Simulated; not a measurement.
**C₂H₉AlOSi: single points with varied inputs**

Aim: run C₂H₉AlOSi under a spread of inputs, and see what each costs and gives.

Computed with an electronic-structure code, Gaussian basis. Level: the settings change from run to run.

## 1. The relaxed structure

The geometry comes from an earlier relaxation with PBE0-D4 in a triple-zeta def2 set; it is a stationary point, not always the lowest conformer.

14 atoms, charge 0, spin multiplicity 1.

Atoms are counted from 1 here; the program's logs count them from 0.

Bond lengths: C1–Si2 1.886 Å, C1–H6 1.092 Å, C1–H7 1.092 Å, C1–H8 1.092 Å, Si2–Al3 2.464 Å, Si2–H9 1.497 Å, Si2–H10 1.496 Å, Al3–C4 1.947 Å, Al3–O5 1.704 Å, C4–H11 1.095 Å, C4–H12 1.093 Å, C4–H13 1.095 Å, O5–H14 0.956 Å. Angles: Si2–C1–H6 110.9°, Si2–C1–H7 110.8°, Si2–C1–H8 111.0°, H6–C1–H7 107.8°, H6–C1–H8 108.1°, H7–C1–H8 108.1°, C1–Si2–Al3 113.9°, C1–Si2–H9 108.7°, C1–Si2–H10 108.9°, Al3–Si2–H9 109.6°, Al3–Si2–H10 110.2°, H9–Si2–H10 105.2°, Si2–Al3–C4 124.7°, Si2–Al3–O5 119.0°, C4–Al3–O5 116.3°, Al3–C4–H11 111.1°, Al3–C4–H12 111.8°, Al3–C4–H13 111.1° and more.

Geometry (Å):

```
C    -1.5339   -0.3311    1.7501
Si    0.3102   -0.0242    1.5038
Al    0.9691    0.2514   -0.8541
C    -0.2064   -0.0546   -2.3752
O     2.5620    0.7364   -1.2156
H    -2.1220    0.5072    1.3698
H    -1.8520   -1.2306    1.2183
H    -1.7711   -0.4600    2.8083
H     1.0712   -1.1623    2.1081
H     0.7112    1.1800    2.2960
H    -0.5903   -1.0802   -2.3777
H     0.3051    0.1183   -3.3252
H    -1.0813    0.6030   -2.3360
H     3.2153    0.9176   -0.5420
```

## 2. B97M-V/pcseg-2

Options: atoms shaken by 0.15 Å.

in.yaml

```yaml
crystal:
  periodic: [false, false, false]
  atoms:
    - {symbol: C, position_ang: [-1.691202, -0.248051, 1.740565]}
    - {symbol: Si, position_ang: [0.144472, 0.084587, 1.416977]}
    - {symbol: Al, position_ang: [1.092852, 0.033070, -0.677573]}
    - {symbol: C, position_ang: [-0.108026, 0.081566, -2.381536]}
    - {symbol: O, position_ang: [2.641350, 0.652446, -1.337954]}
    - {symbol: H, position_ang: [-2.246293, 0.763188, 1.231690]}
    - {symbol: H, position_ang: [-2.021315, -1.287080, 1.314074]}
    - {symbol: H, position_ang: [-2.004598, -0.803509, 2.551364]}
    - {symbol: H, position_ang: [1.161847, -1.121348, 1.955519]}
    - {symbol: H, position_ang: [0.808018, 1.351262, 2.345118]}
    - {symbol: H, position_ang: [-0.711956, -1.020268, -2.399325]}
    - {symbol: H, position_ang: [0.372991, 0.203546, -3.508868]}
    - {symbol: H, position_ang: [-1.221196, 0.837151, -2.553773]}
    - {symbol: H, position_ang: [3.567151, 1.173211, -0.426664]}
basis:
  gaussian: {orbitals: pcseg-2}
hamiltonian: {xc: {name: B97M-V}}
```

Started as:

```
dft run in.yaml --threads 4 --pin off --events-out ev --progress --plain --max-ram 10444MiB
```

Log:

```text
Functional definition: B97M-V
  name "B97M-V"
  cite "Mardirossian & Head-Gordon, J. Chem. Phys. 142, 074111 (2015) doi:10.1063/1.4907719"
  cite "Becke, J. Chem. Phys. 107, 8554 (1997) doi:10.1063/1.475007"
  cite "Vydrov & Van Voorhis, J. Chem. Phys. 133, 244103 (2010) doi:10.1063/1.3521275"
  # Of w^i u^j: cxij and so on, Table III.
  parameter cx00 = 1.000
  parameter cx01 = 1.308
  parameter cx02 = 1.901
  parameter cx10 = 0.416
  parameter cx11 = 3.070
  parameter css00 = 1.000
  parameter css02 = -1.855
  parameter css10 = -5.668
  parameter css32 = -20.497
  parameter css42 = -20.364
  parameter cos00 = 1.000
  parameter cos01 = 1.573
  parameter cos03 = -6.298
  parameter cos10 = 2.535
  parameter cos32 = -6.427
  parameter b = 6.0
  parameter c = 0.01
  gx(w, u) = cx00 + cx01*u + cx02*u^2 + (cx10 + cx11*u)*w
  gss(w, u) = css00 + css02*u^2 + css10*w + (css32*w^3 + css42*w^4)*u^2
  gos(w, u) = cos00 + cos01*u + cos03*u^3 + cos10*w + cos32*w^3*u^2
  exchange = spin_sum(e_x_unif_s*gx(b97_w, b97_u_x))
  correlation = spin_sum(e_c_pw_mod_same_spin*gss(b97_w, b97_u_same))
      + integral(e_c_pw_mod_opposite_spin*gos(b97_w_opposite, b97_u_opposite)) + vv10(b, c)
1460 factors; their error is unknown
mean field evaluation 1: about -18715.8222 eV, gradient 9.4e1 eV
mean field evaluation 2: about -18582.5734 eV, gradient 2.0e2 eV
mean field evaluation 4: about -18734.3505 eV, gradient 2.3e1 eV
mean field evaluation 8: about -18736.0105 eV, gradient 5.3e-1 eV
mean field evaluation 16: about -18735.9436 eV, gradient 9.6e-3 eV
mean field -18735.94355349 eV, -688.5332259121 hartree, gradient 4.5e-5 eV, S^2 0.000000; 0 other end points of the search recorded, 0 dependent functions left out
reference -18735.94365814 eV, -688.5332297578 hartree; 28, 28 occupied and 256, 256 virtual orbitals, 1460 factors
Total energy: -18735.94365814 eV, -688.5332297578 hartree
```

It took 11 s on 4 threads of Intel Xeon Platinum 8259CL at 2.50GHz, shared host; peak memory 0.65 GiB.

## 3. r2SCAN0/def2-SVP

Set apart from the defaults: atoms shaken by 0.03 Å, D3(BJ) dispersion.

in.yaml

```yaml
crystal:
  periodic: [false, false, false]
  atoms:
    - {symbol: C, position_ang: [-1.533397, -0.321890, 1.694533]}
    - {symbol: Si, position_ang: [0.300730, -0.054176, 1.538389]}
    - {symbol: Al, position_ang: [0.962231, 0.240860, -0.849621]}
    - {symbol: C, position_ang: [-0.218263, -0.065094, -2.366011]}
    - {symbol: O, position_ang: [2.572897, 0.682841, -1.268842]}
    - {symbol: H, position_ang: [-2.118837, 0.562392, 1.381947]}
    - {symbol: H, position_ang: [-1.852243, -1.204447, 1.216027]}
    - {symbol: H, position_ang: [-1.734593, -0.468142, 2.806183]}
    - {symbol: H, position_ang: [1.065041, -1.157412, 2.107747]}
    - {symbol: H, position_ang: [0.651165, 1.193322, 2.300286]}
    - {symbol: H, position_ang: [-0.577424, -1.083575, -2.431314]}
    - {symbol: H, position_ang: [0.350106, 0.090437, -3.343600]}
    - {symbol: H, position_ang: [-1.119077, 0.606590, -2.284502]}
    - {symbol: H, position_ang: [3.239746, 0.923945, -0.563840]}
basis:
  gaussian: {orbitals: def2-SVP}
hamiltonian: {xc: {name: r2SCAN0}, dispersion: d3bj}
output: {forces: true}
```

Same command.

Log, shortened:

```text
Warning: the engine holds no damping parameters fitted to this dispersion correction and functional, so the run takes those fitted to r2scan0 beside the three-body term, which d3bj leaves out (hamiltonian.dispersion, under Limitations)
Functional definition: r2SCAN0
  name "r2SCAN0"
  cite "Bursch, Neugebauer, Ehlert & Grimme, J. Chem. Phys. 156, 134105 (2022) doi:10.1063/5.0086040"
  cite "Furness, Kaplan, Ning, Perdew & Sun, J. Phys. Chem. Lett. 11, 8208 (2020) doi:10.1021/acs.jpclett.0c02405"
  cite "Furness, Kaplan, Ning, Perdew & Sun, J. Phys. Chem. Lett. 11, 9248 (2020) doi:10.1021/acs.jpclett.0c03077"
  parent r2scan
[...]
1213 factors; integrals over basis functions are off by at most 1.6e-3 eV
[...]
mean field -18731.71036618 eV, -688.3776591478 hartree, gradient 3.1e-5 eV, S^2 0.000000; 0 other end points of the search recorded, 0 dependent functions left out
[...]
reference -18731.71037670 eV, -688.3776595344 hartree; 28, 28 occupied and 95, 95 virtual orbitals, 1213 factors
[...]
Atom 3 at    -0.218263    -0.065094    -2.366011 Å, force     0.374421     0.942678    -0.900095 eV/Å
Atom 4 at     2.572897     0.682841    -1.268842 Å, force     1.138135     0.517675     1.678209 eV/Å
Atom 5 at    -2.118837     0.562392     1.381947 Å, force     0.183549    -0.397231    -0.073549 eV/Å
Atom 6 at    -1.852243    -1.204447     1.216027 Å, force    -0.626418    -1.219810    -0.924875 eV/Å
Atom 7 at    -1.734593    -0.468142     2.806183 Å, force     0.037995     0.174214    -1.188908 eV/Å
Atom 8 at     1.065041    -1.157412     2.107747 Å, force     0.277904    -0.541920     0.398126 eV/Å
Atom 9 at     0.651165     1.193322     2.300286 Å, force     0.041567    -0.156240     0.034864 eV/Å
Atom 10 at    -0.577424    -1.083575    -2.431314 Å, force    -0.339842    -0.563373     0.182820 eV/Å
Atom 11 at     0.350106     0.090437    -3.343600 Å, force    -0.801715     0.194656     1.115746 eV/Å
Atom 12 at    -1.119077     0.606590    -2.284502 Å, force     0.719452    -0.506793    -0.368503 eV/Å
Atom 13 at     3.239746     0.923945    -0.563840 Å, force    -1.387059    -0.538480    -1.561250 eV/Å
Dipole moment:    -0.132407    -0.015060     0.194428 e Å
```

Run time: 3.5 s. Hardware: 4 threads of Intel Xeon Platinum 8259CL at 2.50GHz, shared host; peak memory 0.65 GiB.

Largest force 2.765 eV/Å, dipole 1.13 D.

## 4. r2SCAN0/6-31G*

Set apart from the defaults: finite nuclei, high accuracy.

in.yaml

```yaml
crystal:
  periodic: [false, false, false]
  atoms:
    - {symbol: C, position_ang: [-1.533897, -0.331087, 1.750147]}
    - {symbol: Si, position_ang: [0.310156, -0.024169, 1.503811]}
    - {symbol: Al, position_ang: [0.969052, 0.251369, -0.854063]}
    - {symbol: C, position_ang: [-0.206394, -0.054624, -2.375210]}
    - {symbol: O, position_ang: [2.561976, 0.736420, -1.215614]}
    - {symbol: H, position_ang: [-2.121975, 0.507180, 1.369836]}
    - {symbol: H, position_ang: [-1.852027, -1.230565, 1.218283]}
    - {symbol: H, position_ang: [-1.771055, -0.460018, 2.808319]}
    - {symbol: H, position_ang: [1.071234, -1.162300, 2.108140]}
    - {symbol: H, position_ang: [0.711206, 1.179983, 2.296033]}
    - {symbol: H, position_ang: [-0.590349, -1.080238, -2.377713]}
    - {symbol: H, position_ang: [0.305100, 0.118255, -3.325175]}
    - {symbol: H, position_ang: [-1.081266, 0.603013, -2.335989]}
    - {symbol: H, position_ang: [3.215338, 0.917581, -0.542006]}
basis:
  gaussian: {orbitals: "6-31G*", nuclear_model: gaussian}
hamiltonian: {xc: {name: r2SCAN0}}
accuracy: high
output: {forces: true}
```

The command is unchanged.

Log, shortened:

```text
Functional definition: r2SCAN0
  name "r2SCAN0"
  cite "Bursch, Neugebauer, Ehlert & Grimme, J. Chem. Phys. 156, 134105 (2022) doi:10.1063/5.0086040"
  cite "Furness, Kaplan, Ning, Perdew & Sun, J. Phys. Chem. Lett. 11, 8208 (2020) doi:10.1021/acs.jpclett.0c02405"
  cite "Furness, Kaplan, Ning, Perdew & Sun, J. Phys. Chem. Lett. 11, 9248 (2020) doi:10.1021/acs.jpclett.0c03077"
  parent r2scan
[...]
2339 factors; integrals over basis functions are off by at most 7.4e-9 eV
[...]
mean field -18738.55955906 eV, -688.6293623435 hartree, gradient 5.7e-8 eV, S^2 0.000000; 0 other end points of the search recorded, 0 dependent functions left out
[...]
reference -18738.55955996 eV, -688.6293623768 hartree; 28, 28 occupied and 73, 73 virtual orbitals, 2339 factors
Total energy: -18738.55955996 eV, -688.6293623768 hartree
[...]
Atom 4 at     2.561976     0.736420    -1.215614 Å, force     0.144048     0.045483    -0.098420 eV/Å
Atom 5 at    -2.121975     0.507180     1.369836 Å, force     0.001683    -0.040155     0.024646 eV/Å
Atom 6 at    -1.852027    -1.230565     1.218283 Å, force    -0.007727     0.033980     0.029460 eV/Å
Atom 7 at    -1.771055    -0.460018     2.808319 Å, force    -0.015760     0.002029    -0.043637 eV/Å
Atom 8 at     1.071234    -1.162300     2.108140 Å, force    -0.025931     0.046920     0.000790 eV/Å
Atom 9 at     0.711206     1.179983     2.296033 Å, force    -0.010591    -0.049283    -0.007142 eV/Å
Atom 10 at    -0.590349    -1.080238    -2.377713 Å, force     0.004295     0.042671    -0.035320 eV/Å
Atom 11 at     0.305100     0.118255    -3.325175 Å, force    -0.023980    -0.007684     0.032907 eV/Å
Atom 12 at    -1.081266     0.603013    -2.335989 Å, force     0.025936    -0.032636    -0.037554 eV/Å
Atom 13 at     3.215338     0.917581    -0.542006 Å, force     0.030752     0.007388     0.038622 eV/Å
Dipole moment:    -0.136156    -0.019249     0.125045 e Å
```

It took 13 s on 4 threads of Intel Xeon Platinum 8259CL at 2.50GHz, shared host; peak memory 0.65 GiB.

Largest force 0.180 eV/Å, dipole 0.89 D.

## 5. B3LYP5/aug-pcseg-2

This run has multiplicity 3, density fitting with cc-pVTZ-jkfit.

in.yaml: that of step 4 with these lines changed.

```diff
@@ -18,5 +18,5 @@
 basis:
-  gaussian: {orbitals: "6-31G*", nuclear_model: gaussian}
-hamiltonian: {xc: {name: r2SCAN0}}
-accuracy: high
+  gaussian: {orbitals: aug-pcseg-2, fitting: {mean_field: cc-pVTZ-jkfit}}
+magnetization: {spin_polarized: true, initial_magnetization: 2}
+hamiltonian: {xc: {name: B3LYP5}}
 output: {forces: true}
```

The command is unchanged.

Log, shortened:

```text
Functional definition: B3LYP5
  name "B3LYP5"
  cite "Stephens, Devlin, Chabalowski & Frisch, J. Phys. Chem. 98, 11623 (1994) doi:10.1021/j100096a001"
  cite "Becke, Phys. Rev. A 38, 3098 (1988) doi:10.1103/PhysRevA.38.3098"
  cite "Lee, Yang & Parr, Phys. Rev. B 37, 785 (1988) doi:10.1103/PhysRevB.37.785"
  cite "Vosko, Wilk & Nusair, Can. J. Phys. 58, 1200 (1980) doi:10.1139/p80-159"
[...]
749 factors; integrals over basis functions are off by at most 8.2e-1 eV
[...]
mean field -18738.86094059 eV, -688.6404379105 hartree, gradient 4.1e-5 eV, S^2 2.003338; 4 other end points of the search recorded, 0 dependent functions left out
[...]
reference -18738.86136141 eV, -688.6404533754 hartree; 29, 27 occupied and 416, 418 virtual orbitals, 749 factors
Total energy: -18738.86136141 eV, -688.6404533754 hartree
[...]
Atom 4 at     2.561976     0.736420    -1.215614 Å, force     0.373550     0.077450     0.354018 eV/Å
Atom 5 at    -2.121975     0.507180     1.369836 Å, force     0.040213    -0.055841     0.075054 eV/Å
Atom 6 at    -1.852027    -1.230565     1.218283 Å, force    -0.014592     0.030311     0.092168 eV/Å
Atom 7 at    -1.771055    -0.460018     2.808319 Å, force     0.250412     0.009092     0.075961 eV/Å
Atom 8 at     1.071234    -1.162300     2.108140 Å, force     0.099382    -0.038954    -0.011728 eV/Å
Atom 9 at     0.711206     1.179983     2.296033 Å, force     0.187498     0.052630    -0.175592 eV/Å
Atom 10 at    -0.590349    -1.080238    -2.377713 Å, force     0.147291     0.111791    -0.010705 eV/Å
Atom 11 at     0.305100     0.118255    -3.325175 Å, force     0.285679     0.072676     0.258671 eV/Å
Atom 12 at    -1.081266     0.603013    -2.335989 Å, force     0.197943    -0.018295     0.003474 eV/Å
Atom 13 at     3.215338     0.917581    -0.542006 Å, force     0.213599     0.070017    -0.105281 eV/Å
Dipole moment:    -0.304110    -0.103041     0.328734 e Å
```

Wall time 35 s (4 threads of Intel Xeon Platinum 8259CL at 2.50GHz, shared host); peak memory 1.4 GiB.

Largest force 1.471 eV/Å, dipole 2.21 D, ⟨S²⟩ 2.003.

(Continued in part 2 of 2.)
